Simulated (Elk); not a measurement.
# SnSe2: core-level binding energies, part 2 of 3

How much does it cost to lift a core electron of SnSe2 to the lowest free state? Whole and fractional holes are run in a cell of 3 atoms. Runs with the next element on that site test the Z+1 picture of a screened hole. The runs shown use Elk. Its runs: the reference run (Elk); hole of 1 electron in 2p3/2 of atom 1 (Sn) (Elk); hole of 0.5 electron in 2p3/2 of atom 1 (Sn) (Elk); hole of 1 electron in 2p1/2 of atom 1 (Sn) (Elk); atom 1 (Sn) replaced by Sb (Elk).

Elk 11.2.3 with local patches; atomic units in Elk's input and logs; a database cell (COD). The steps go on from the part before.

## 3. Hole of 1 electron in 2p3/2 of atom 1 (Sn), Elk

elk.in reads:

```
tasks
  0

xctype
  3

rgkmax
  7.0

gmaxvr
  12.0

lmaxapw
  8

lmaxo
  6

lmaxi
  3

nrmtscf
  1.5

nempty
  5

epspot
  1e-06

epsengy
  1e-05

maxscl
  120

lradstp
  4

swidth
  0.001

sppath
  './'

avec
  7.20174626095 0.00000000000 0.00000000000
  -3.60087313047 6.23689521355 0.00000000000
  0.00000000000 0.00000000000 11.59535950070

atoms
  2
  'Sn_h1.in'
  1
  0.000000000000 0.000000000000 0.000000000000   0.000 0.000 0.000
  'Se.in'
  2
  0.333333333000 0.666666667000 0.249000000000   0.000 0.000 0.000
  0.666666667000 0.333333333000 0.751000000000   0.000 0.000 0.000

ngridk
  6 6 4
```

Sn_h1.in reads:

```
 'Sn_h1'    : spsymb
 'tin'                                      : spname
  -50.0000    : spzn
   216395.0922                              : spmass
  0.282843E-06    2.5000    49.2770    600    : rminsp, rmt, rmaxsp, nrmt
  17                                        : nstsp
   1   0   1   2.00000  T    : nsp, lsp, ksp, occsp, spcore
   2   0   1   2.00000  T
   2   1   1   2.00000  T
   2   1   2   3.00000  T
   3   0   1   2.00000  T
   3   1   1   2.00000  T
   3   1   2   4.00000  T
   3   2   2   4.00000  T
   3   2   3   6.00000  T
   4   0   1   2.00000  T
   4   1   1   2.00000  F
   4   1   2   4.00000  F
   4   2   2   4.00000  F
   4   2   3   6.00000  F
   5   0   1   2.00000  F
   5   1   1   1.00000  F
   5   1   2   2.00000  F
   1                                        : apword
    0.1500   0  F                           : apwe0, apwdm, apwve
   0                                        : nlx
   5                                        : nlorb
   0   2                                    : lorbl, lorbord
    0.1500   0  F                           : lorbe0, lorbdm, lorbve
    0.1500   1  F
   1   2                                    : lorbl, lorbord
    0.1500   0  F                           : lorbe0, lorbdm, lorbve
    0.1500   1  F
   2   2                                    : lorbl, lorbord
    0.1500   0  F                           : lorbe0, lorbdm, lorbve
    0.1500   1  F
   1   2                                    : lorbl, lorbord
    0.1500   0  F                           : lorbe0, lorbdm, lorbve
   -3.1993   0  T
   2   2                                    : lorbl, lorbord
    0.1500   0  F                           : lorbe0, lorbdm, lorbve
   -0.9327   0  T
```

Se.in reads:

```
 'Se'                                       : spsymb
 'selenium'                                 : spname
  -34.0000                                  : spzn
   143935.2749                              : spmass
  0.342997E-06    2.3000    37.1314    500    : rminsp, rmt, rmaxsp, nrmt
  12                                        : nstsp
   1   0   1   2.00000  T                   : nsp, lsp, ksp, occsp, spcore
   2   0   1   2.00000  T
   2   1   1   2.00000  T
   2   1   2   4.00000  T
   3   0   1   2.00000  T
   3   1   1   2.00000  T
   3   1   2   4.00000  T
   3   2   2   4.00000  F
   3   2   3   6.00000  F
   4   0   1   2.00000  F
   4   1   1   2.00000  F
   4   1   2   2.00000  F
   1                                        : apword
    0.1500   0  F                           : apwe0, apwdm, apwve
   0                                        : nlx
   5                                        : nlorb
   0   2                                    : lorbl, lorbord
    0.1500   0  F                           : lorbe0, lorbdm, lorbve
    0.1500   1  F
   1   2                                    : lorbl, lorbord
    0.1500   0  F                           : lorbe0, lorbdm, lorbve
    0.1500   1  F
   2   2                                    : lorbl, lorbord
    0.1500   0  F                           : lorbe0, lorbdm, lorbve
    0.1500   1  F
   2   2                                    : lorbl, lorbord
    0.1500   0  F                           : lorbe0, lorbdm, lorbve
   -1.9444   0  T
   0   2                                    : lorbl, lorbord
    0.1500   0  F                           : lorbe0, lorbdm, lorbve
   -0.6402   0  T
```

Command:

```sh
$ OMP_NUM_THREADS=1 elk
```

stdout:

```text
┌─────────────────────────────────┐
│ Elk code version 11.2.3 started │
└─────────────────────────────────┘

┌──────────────────┐
│ Current task : 0 │
└──────────────────┘

[...]

┌──────────────────┐
│ Elk code stopped │
└──────────────────┘
```

INFO.OUT:

```text
[... 27 lines as in the session's run before ...]
Species : 1 (Sn_h1)
 parameters loaded from : Sn_h1.in
[... 65 lines as in the session's run before ...]
Total core charge       :    65.00000000
Total valence charge    :    53.00000000
[... 27 lines as in the session's run before ...]
┌──────────────────────────────┐
│ Self-consistent loop started │
└──────────────────────────────┘

[... loops 1 to 15 left out ...]

┌──────────────────┐
│ Loop number : 16 │
└──────────────────┘

Energies :
 Fermi                       :     0.20542968047823
 sum of occupied eigenvalues :     -6479.3897888543
 electron kinetic            :      11322.628934454
 core electron kinetic       :      10639.208491290
 Coulomb                     :     -21882.102918276
 Coulomb potential           :     -17371.812600468
 nuclear-nuclear             :     -1097.6154450812
 electron-nuclear            :     -24218.216342644
 Hartree                     :      3433.7288694490
 Madelung                    :     -13196.196618042
 xc potential                :     -430.20612284032
 exchange                    :     -313.69533915700
 correlation                 :     -10.905479049175
 electron entropic           :    -0.20337261144951E-03
 total energy                :     -10884.075005401

Density of states at Fermi energy :    66.04261553
 (states/Hartree/unit cell)

Estimated indirect band gap :   0.4623217462E-02
 from k-point 8 to k-point 23
Estimated direct band gap   :   0.3754368659E-01
 at k-point 8

Charges :
 core                        :    65.00000000
 valence                     :    53.00000000
 interstitial                :    5.878720347
 muffin-tins (core leakage)
  species : 1 (Sn_h1)
   atom 1                    :    47.72335865     (  0.7577809780E-04)
  species : 2 (Se)
   atom 1                    :    32.19896050     (  0.1141626633E-03)
   atom 2                    :    32.19896050     (  0.1141626633E-03)
 total in muffin-tins        :    112.1212797
 total calculated charge     :    117.9990517
 total charge                :    118.0000000
 error                       :   0.9482517523E-03

┌──────────────────────────────┐
│ Self-consistent loop stopped │
└──────────────────────────────┘

Warning : core states of species 2 leak from the muffin-tin :   0.1141626633E-03

Wrote STATE.OUT
```

EVALCORE.OUT:

```text
Species :    1 (Sn_h1), atom :    1
 n =  1, l =  0, k =  1 :   -1071.121023
 n =  2, l =  0, k =  1 :   -164.5917194
 n =  2, l =  1, k =  1 :   -154.6883848
 n =  2, l =  1, k =  2 :   -146.0689421
 n =  3, l =  0, k =  1 :   -32.13411377
 n =  3, l =  1, k =  1 :   -27.96063719
 n =  3, l =  1, k =  2 :   -26.34842170
 n =  3, l =  2, k =  2 :   -18.90855715
 n =  3, l =  2, k =  3 :   -18.55998221
 n =  4, l =  0, k =  1 :   -4.982996994

Species :    2 (Se), atom :    1
 n =  1, l =  0, k =  1 :   -458.2098351
 n =  2, l =  0, k =  1 :   -58.53972447
 n =  2, l =  1, k =  1 :   -52.52728614
 n =  2, l =  1, k =  2 :   -50.99566829
 n =  3, l =  0, k =  1 :   -7.406475909
 n =  3, l =  1, k =  1 :   -5.350086266
 n =  3, l =  1, k =  2 :   -5.133897029

Species :    2 (Se), atom :    2
 n =  1, l =  0, k =  1 :   -458.2098351
 n =  2, l =  0, k =  1 :   -58.53972447
 n =  2, l =  1, k =  1 :   -52.52728614
 n =  2, l =  1, k =  2 :   -50.99566829
 n =  3, l =  0, k =  1 :   -7.406475909
 n =  3, l =  1, k =  1 :   -5.350086266
 n =  3, l =  1, k =  2 :   -5.133897029
```

It took 26 s on 1 thread of Intel Xeon Platinum 8175M at 2.50GHz (Skylake/Cascade Lake), shared host; peak memory 0.07 GiB.

This run gives: no gap.

## 4. Hole of 0.5 electron in 2p3/2 of atom 1 (Sn), Elk

elk.in is that of step 3.

Changes to Sn_h1.in since step 3:

```diff
@@ -9,3 +9,3 @@
    2   1   1   2.00000  T
-   2   1   2   3.00000  T
+   2   1   2   3.50000  T
    3   0   1   2.00000  T
@@ -22,3 +22,3 @@
    5   1   1   1.00000  F
-   5   1   2   2.00000  F
+   5   1   2   1.50000  F
    1                                        : apword
```

Se.in is that of step 3.

Command:

```sh
$ OMP_NUM_THREADS=1 elk
```

On the terminal:

```text
┌─────────────────────────────────┐
│ Elk code version 11.2.3 started │
└─────────────────────────────────┘

┌──────────────────┐
│ Current task : 0 │
└──────────────────┘

[...]

┌──────────────────┐
│ Elk code stopped │
└──────────────────┘
```

INFO.OUT:

```text
[... 94 lines as in the session's run before ...]
Total core charge       :    65.50000000
Total valence charge    :    52.50000000
[... 27 lines as in the session's run before ...]
┌──────────────────────────────┐
│ Self-consistent loop started │
└──────────────────────────────┘

[... loops 1 to 16 left out ...]

┌──────────────────┐
│ Loop number : 17 │
└──────────────────┘

Energies :
 Fermi                       :     0.20049065176349
 sum of occupied eigenvalues :     -6510.6466952426
 electron kinetic            :      11394.958064625
 core electron kinetic       :      10725.282828352
 Coulomb                     :     -22024.423812045
 Coulomb potential           :     -17472.012085594
 nuclear-nuclear             :     -1097.6154450812
 electron-nuclear            :     -24402.877481184
 Hartree                     :      3476.0691142196
 Madelung                    :     -13288.417769248
 xc potential                :     -433.59267427292
 exchange                    :     -316.21971234452
 correlation                 :     -10.925682800688
 electron entropic           :    -0.10498685745206E-03
 total energy                :     -10956.611247553

Density of states at Fermi energy :    33.25732744
 (states/Hartree/unit cell)

Estimated indirect band gap :   0.6350593848E-02
 from k-point 3 to k-point 6
Estimated direct band gap   :   0.6481578077E-01
 at k-point 8

Charges :
 core                        :    65.50000000
 valence                     :    52.50000000
 interstitial                :    5.794681981
 muffin-tins (core leakage)
  species : 1 (Sn_h1)
   atom 1                    :    47.81311901     (  0.9680250055E-04)
  species : 2 (Se)
   atom 1                    :    32.19609951     (  0.1141090885E-03)
   atom 2                    :    32.19609951     (  0.1141090885E-03)
 total in muffin-tins        :    112.2053180
 total calculated charge     :    117.9990391
 total charge                :    118.0000000
 error                       :   0.9609180772E-03

┌──────────────────────────────┐
│ Self-consistent loop stopped │
└──────────────────────────────┘

Warning : core states of species 2 leak from the muffin-tin :   0.1141090885E-03

Wrote STATE.OUT
```

EVALCORE.OUT:

```text
Species :    1 (Sn_h1), atom :    1
 n =  1, l =  0, k =  1 :   -1067.537913
 n =  2, l =  0, k =  1 :   -162.4524207
 n =  2, l =  1, k =  1 :   -152.2459230
 n =  2, l =  1, k =  2 :   -143.7043385
 n =  3, l =  0, k =  1 :   -31.38616260
 n =  3, l =  1, k =  1 :   -27.16084260
 n =  3, l =  1, k =  2 :   -25.58224257
 n =  3, l =  2, k =  2 :   -18.06716167
 n =  3, l =  2, k =  3 :   -17.73335211
 n =  4, l =  0, k =  1 :   -4.773482227

Species :    2 (Se), atom :    1
 n =  1, l =  0, k =  1 :   -458.2164299
 n =  2, l =  0, k =  1 :   -58.54633800
 n =  2, l =  1, k =  1 :   -52.53389696
 n =  2, l =  1, k =  2 :   -51.00227931
 n =  3, l =  0, k =  1 :   -7.413015119
 n =  3, l =  1, k =  1 :   -5.356622405
 n =  3, l =  1, k =  2 :   -5.140430530

Species :    2 (Se), atom :    2
 n =  1, l =  0, k =  1 :   -458.2164299
 n =  2, l =  0, k =  1 :   -58.54633800
 n =  2, l =  1, k =  1 :   -52.53389696
 n =  2, l =  1, k =  2 :   -51.00227931
 n =  3, l =  0, k =  1 :   -7.413015119
 n =  3, l =  1, k =  1 :   -5.356622405
 n =  3, l =  1, k =  2 :   -5.140430530
```

Wall time 24 s (1 thread of Intel Xeon Platinum 8175M at 2.50GHz (Skylake/Cascade Lake), shared host); peak memory 0.07 GiB.

Result: no gap.

## 5. Hole of 1 electron in 2p1/2 of atom 1 (Sn), Elk

elk.in is that of step 4.

Changes to Sn_h1.in since step 4:

```diff
@@ -8,4 +8,4 @@
    2   0   1   2.00000  T
-   2   1   1   2.00000  T
-   2   1   2   3.50000  T
+   2   1   1   1.00000  T
+   2   1   2   4.00000  T
    3   0   1   2.00000  T
@@ -22,3 +22,3 @@
    5   1   1   1.00000  F
-   5   1   2   1.50000  F
+   5   1   2   2.00000  F
    1                                        : apword
```

Se.in is that of step 4.

Command:

```sh
$ OMP_NUM_THREADS=1 elk
```

stdout:

```text
┌─────────────────────────────────┐
│ Elk code version 11.2.3 started │
└─────────────────────────────────┘

┌──────────────────┐
│ Current task : 0 │
└──────────────────┘

[...]

┌──────────────────┐
│ Elk code stopped │
└──────────────────┘
```

INFO.OUT:

```text
[... 94 lines as in the session's run before ...]
Total core charge       :    65.00000000
Total valence charge    :    53.00000000
[... 27 lines as in the session's run before ...]
┌──────────────────────────────┐
│ Self-consistent loop started │
└──────────────────────────────┘

[... loops 1 to 15 left out ...]

┌──────────────────┐
│ Loop number : 16 │
└──────────────────┘

Energies :
 Fermi                       :     0.20535007541688
 sum of occupied eigenvalues :     -6473.0821141050
 electron kinetic            :      11295.246995745
 core electron kinetic       :      10611.731323661
 Coulomb                     :     -21846.399757453
 Coulomb potential           :     -17338.530466280
 nuclear-nuclear             :     -1097.6154450812
 electron-nuclear            :     -24180.090404399
 Hartree                     :      3431.3060920273
 Madelung                    :     -13177.134524313
 xc potential                :     -429.79864357048
 exchange                    :     -313.39032483003
 correlation                 :     -10.904689863590
 electron entropic           :    -0.20330510256168E-03
 total energy                :     -10875.447979706

Density of states at Fermi energy :    66.00926257
 (states/Hartree/unit cell)

Estimated indirect band gap :   0.4622314824E-02
 from k-point 8 to k-point 23
Estimated direct band gap   :   0.3754468623E-01
 at k-point 8

Charges :
 core                        :    65.00000000
 valence                     :    53.00000000
 interstitial                :    5.878096383
 muffin-tins (core leakage)
  species : 1 (Sn_h1)
   atom 1                    :    47.72440320     (  0.7558212811E-04)
  species : 2 (Se)
   atom 1                    :    32.19875021     (  0.1141602406E-03)
   atom 2                    :    32.19875021     (  0.1141602406E-03)
 total in muffin-tins        :    112.1219036
 total calculated charge     :    117.9990519
 total charge                :    118.0000000
 error                       :   0.9480705910E-03

┌──────────────────────────────┐
│ Self-consistent loop stopped │
└──────────────────────────────┘

Warning : core states of species 2 leak from the muffin-tin :   0.1141602406E-03

Wrote STATE.OUT
```

EVALCORE.OUT:

```text
Species :    1 (Sn_h1), atom :    1
 n =  1, l =  0, k =  1 :   -1071.683322
 n =  2, l =  0, k =  1 :   -164.7117518
 n =  2, l =  1, k =  1 :   -154.8610331
 n =  2, l =  1, k =  2 :   -146.2252254
 n =  3, l =  0, k =  1 :   -32.14604339
 n =  3, l =  1, k =  1 :   -27.97711377
 n =  3, l =  1, k =  2 :   -26.36317671
 n =  3, l =  2, k =  2 :   -18.91072839
 n =  3, l =  2, k =  3 :   -18.56151062
 n =  4, l =  0, k =  1 :   -4.984487851

Species :    2 (Se), atom :    1
 n =  1, l =  0, k =  1 :   -458.2099058
 n =  2, l =  0, k =  1 :   -58.53979286
 n =  2, l =  1, k =  1 :   -52.52735488
 n =  2, l =  1, k =  2 :   -50.99573698
 n =  3, l =  0, k =  1 :   -7.406542857
 n =  3, l =  1, k =  1 :   -5.350153164
 n =  3, l =  1, k =  2 :   -5.133963879

Species :    2 (Se), atom :    2
 n =  1, l =  0, k =  1 :   -458.2099058
 n =  2, l =  0, k =  1 :   -58.53979286
 n =  2, l =  1, k =  1 :   -52.52735488
 n =  2, l =  1, k =  2 :   -50.99573698
 n =  3, l =  0, k =  1 :   -7.406542857
 n =  3, l =  1, k =  1 :   -5.350153164
 n =  3, l =  1, k =  2 :   -5.133963879
```

Wall time 23 s (1 thread of Intel Xeon Platinum 8175M at 2.50GHz (Skylake/Cascade Lake), shared host); peak memory 0.07 GiB.

This run gives: no gap.

(Part 2 of 3 ends here.)
